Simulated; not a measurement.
# CH₆AlFGe: inputs that go wrong

3 inputs were typed for CH₆AlFGe. Each is run as it stands; the log then has to tell whether the result can be used.

Computed with an electronic-structure code, Gaussian basis. Level: the settings change from run to run.

### 1 The relaxed structure

The structure was relaxed beforehand with PBE0-D4 in a triple-zeta def2 set.

10 atoms, charge 0, spin multiplicity 1.

Atoms are counted from 1 here; the program's logs count them from 0.

Bond lengths: F1–Al2 1.653 Å, Al2–C3 1.931 Å, Al2–H5 1.577 Å, C3–Ge4 1.961 Å, C3–H6 1.095 Å, C3–H7 1.094 Å, Ge4–H8 1.542 Å, Ge4–H9 1.539 Å, Ge4–H10 1.539 Å. Angles: F1–Al2–C3 118.1°, F1–Al2–H5 116.5°, C3–Al2–H5 125.4°, Al2–C3–Ge4 114.2°, Al2–C3–H6 109.9°, Al2–C3–H7 110.6°, Ge4–C3–H6 107.0°, Ge4–C3–H7 106.9°, H6–C3–H7 108.1°, C3–Ge4–H8 110.0°, C3–Ge4–H9 110.0°, C3–Ge4–H10 111.0°, H8–Ge4–H9 108.3°, H8–Ge4–H10 108.5°, H9–Ge4–H10 109.0°.

### 2 Try 1

in.yaml reads:

```yaml
crystal:
  periodic: [false, false, false]
  atoms:
    - {symbol: F, position_ang: [-1.169113, 0.302307, 2.912419]}
    - {symbol: Al, position_ang: [-1.642005, 0.376028, 0.731107]}
    - {symbol: C, position_ang: [0.216347, 0.820902, 0.209598]}
    - {symbol: Ge, position_ang: [1.213830, -0.645077, -0.676374]}
    - {symbol: H, position_ang: [-2.892833, 0.307239, 0.386123]}
    - {symbol: H, position_ang: [0.034480, 1.140375, -0.898525]}
    - {symbol: H, position_ang: [0.872516, 1.367813, 0.466529]}
    - {symbol: H, position_ang: [0.352304, -1.912667, -1.281358]}
    - {symbol: H, position_ang: [1.739440, -1.614620, 0.616001]}
    - {symbol: H, position_ang: [2.151036, -0.520591, -1.592828]}
basis:
  gaussian: {orbitals: "6-311G**"}
total_charge: 1
magnetization: {spin_polarized: true, initial_magnetization: 1}
hamiltonian: {xc: {name: RPBE}}
output: {forces: true}
```

Command:

```sh
> dft run in.yaml --threads 4 --pin off --events-out ev --progress --plain --max-ram 10444MiB
```

What it wrote:

```text
Error: <dir> can't be read: No such file or directory (os error 2)
```

Run time: 0.05 s. Hardware: 4 threads of Arm Neoverse V1, shared host.

Diagnosis: Nothing was computed: the input was turned down at the start. Its message: «<dir> can't be read: No such file or directory (os error 2)» The program finds no basis under the name given. Remedy: name a listed orbital basis. The input also asks for charge 1 and multiplicity 2, not those of the species named; set them back first. Its coordinates are also moved off the relaxed structure.

### 3 Try 2

in.yaml reads:

```yaml
crystal:
  periodic: [true, true, true]
  atoms:
    - {symbol: F, position_ang: [-1.305600, 0.169180, 2.571906]}
    - {symbol: Al, position_ang: [-1.479717, 0.408835, 0.945715]}
    - {symbol: C, position_ang: [0.102250, 0.800650, -0.090534]}
    - {symbol: Ge, position_ang: [1.074807, -0.788189, -0.701711]}
    - {symbol: H, position_ang: [-2.940477, 0.269649, 0.366802]}
    - {symbol: H, position_ang: [-0.169275, 1.372361, -0.983853]}
    - {symbol: H, position_ang: [0.806531, 1.399596, 0.494935]}
    - {symbol: H, position_ang: [0.126772, -1.714870, -1.488822]}
    - {symbol: H, position_ang: [1.619656, -1.569410, 0.506854]}
    - {symbol: H, position_ang: [2.248152, -0.399003, -1.618293]}
basis:
  gaussian: {orbitals: def2-TZVPD}
hamiltonian: {xc: {name: SVWN5}}
output: {forces: true}
```

Same command.

What it wrote:

```text
Error: YAML parse error: error: line 2 column 3: crystal: missing field `lattice` (a structure is typed as `lattice` and `atoms`, a molecule's as `atoms` in Å alone, or read from a run's directory, `checkpoint`)
 --> <input>:2:3
  |
1 | crystal:
2 |   periodic: [true, true, true]
  |   ^ crystal: missing field `lattice` (a structure is typed as `lattice` and `atoms`, a molecule's as `atoms` in Å alone, or read from a run's directory, `checkpoint`)
3 |   atoms:
4 |     - {symbol: F, position_ang: [-1.305600, 0.169180, 2.571906]}
  |
```

Wall time 0.05 s (4 threads of Arm Neoverse V1, shared host).

**Diagnosis.** Refused before any calculation. The molecule is marked periodic without a cell. Fix: set periodic to false, or give a lattice.

### 4 Try 3

in.yaml reads:

```yaml
crystal:
  periodic: [false, false, false]
  atoms:
    - {symbol: F, position_ang: [-1.305600, 0.169180, 2.571906]}
    - {symbol: Al, position_ang: [-1.479717, 0.408835, 0.945715]}
    - {symbol: C, position_ang: [0.102250, 0.800650, -0.090534]}
    - {symbol: Ge, position_ang: [1.074807, -0.788189, -0.701711]}
    - {symbol: H, position_ang: [-2.940477, 0.269649, 0.366802]}
    - {symbol: H, position_ang: [-0.169275, 1.372361, -0.983853]}
    - {symbol: H, position_ang: [0.806531, 1.399596, 0.494935]}
    - {symbol: H, position_ang: [0.126772, -1.714870, -1.488822]}
    - {symbol: H, position_ang: [1.619656, -1.569410, 0.506854]}
    - {symbol: H, position_ang: [2.248152, -0.399003, -1.618293]}
basis:
  gaussian: {orbitals: def2-mTZVP}
total_charge: -2
hamiltonian: {xc: {name: LC-wPBE}}
output: {forces: true}
```

The command is unchanged.

What it wrote:

```text
Functional definition: LC-wPBE
  name "LC-wPBE"
  cite "Vydrov & Scuseria, J. Chem. Phys. 125, 234109 (2006) doi:10.1063/1.2409292"
  cite "Heyd & Scuseria, J. Chem. Phys. 120, 7274 (2004) doi:10.1063/1.1668634"
  cite "Ernzerhof & Perdew, J. Chem. Phys. 109, 3313 (1998) doi:10.1063/1.476928"
  cite "Perdew, Burke & Ernzerhof, Phys. Rev. Lett. 77, 3865 (1996) doi:10.1103/PhysRevLett.77.3865"
  parent pbe
  parameter omega = 0.4/bohr
  exchange = pbe_x_sr(omega) + exact_x_lr(omega)
  correlation = pbe_c
1165 factors; their error is unknown
409 factors; integrals over basis functions are off by at most 1.1e-5 eV
mean field evaluation 1: about -66947.1206 eV, gradient 4.7e1 eV
mean field evaluation 2: about -66948.1972 eV, gradient 5.1e1 eV
mean field evaluation 4: about -66951.2079 eV, gradient 2.3e0 eV
mean field evaluation 8: about -66951.8148 eV, gradient 7.4e-1 eV
mean field evaluation 16: about -66951.8402 eV, gradient 3.7e-2 eV
mean field -66951.84017890 eV, -2460.4347449873 hartree, gradient 6.9e-5 eV, S^2 0.000000; 0 other end points of the search recorded, 0 dependent functions left out
the calculation of the forces begins
reference -66951.84017891 eV, -2460.4347449876 hartree; 34, 34 occupied and 80, 80 virtual orbitals, 1165 factors
Total energy: -66951.84017891 eV, -2460.4347449876 hartree
Atom 0 at    -1.305600     0.169180     2.571906 Å, force     0.352210    -0.395125     2.544075 eV/Å
Atom 1 at    -1.479717     0.408835     0.945715 Å, force    -1.117918     0.462183    -1.419717 eV/Å
Atom 2 at     0.102250     0.800650    -0.090534 Å, force     0.930530    -0.109934    -0.561120 eV/Å
Atom 3 at     1.074807    -0.788189    -0.701711 Å, force    -1.441186     0.494960     0.757883 eV/Å
Atom 4 at    -2.940477     0.269649     0.366802 Å, force    -0.573127    -0.141560    -0.276467 eV/Å
Atom 5 at    -0.169275     1.372361    -0.983853 Å, force     0.074394     0.044290     0.125539 eV/Å
Atom 6 at     0.806531     1.399596     0.494935 Å, force     0.007164     0.084156    -0.154425 eV/Å
Atom 7 at     0.126772    -1.714870    -1.488822 Å, force     0.089726    -0.177204    -0.081018 eV/Å
Atom 8 at     1.619656    -1.569410     0.506854 Å, force     0.197615    -0.267143     0.040585 eV/Å
Atom 9 at     2.248152    -0.399003    -1.618293 Å, force     1.480590     0.005377    -0.975335 eV/Å
Dipole moment:     2.037956    -0.599721    -0.977037 e Å
```

Wall time 2.2 s (4 threads of Arm Neoverse V1, shared host).

Diagnosis: The run converged, but a converged run isn't a right one. The charge is far from anything that the molecule holds. It asks for charge -2; the species has 0. Its energy belongs to another ion. To mend it, type the charge that the molecule really has.

### 5 Summary

```
try               level      ended                                                    cause    time
  1       RPBE/6-311G**    refused          the program finds no basis under the name given  0.05 s
  2    SVWN5/def2-TZVPD    refused           the molecule is marked periodic without a cell  0.05 s
  3  LC-wPBE/def2-mTZVP  converged  the charge is far from anything that the molecule holds   2.2 s
```

In words: 2 refused, 1 converged. A refusal costs next to no computing time. The dangerous case is the input that converges on a wrong geometry, charge, spin, basis or grid: often only a look at the input shows it.

A small anion of this charge may not be bound in the gas phase; the finite basis can hold electrons that would leave.
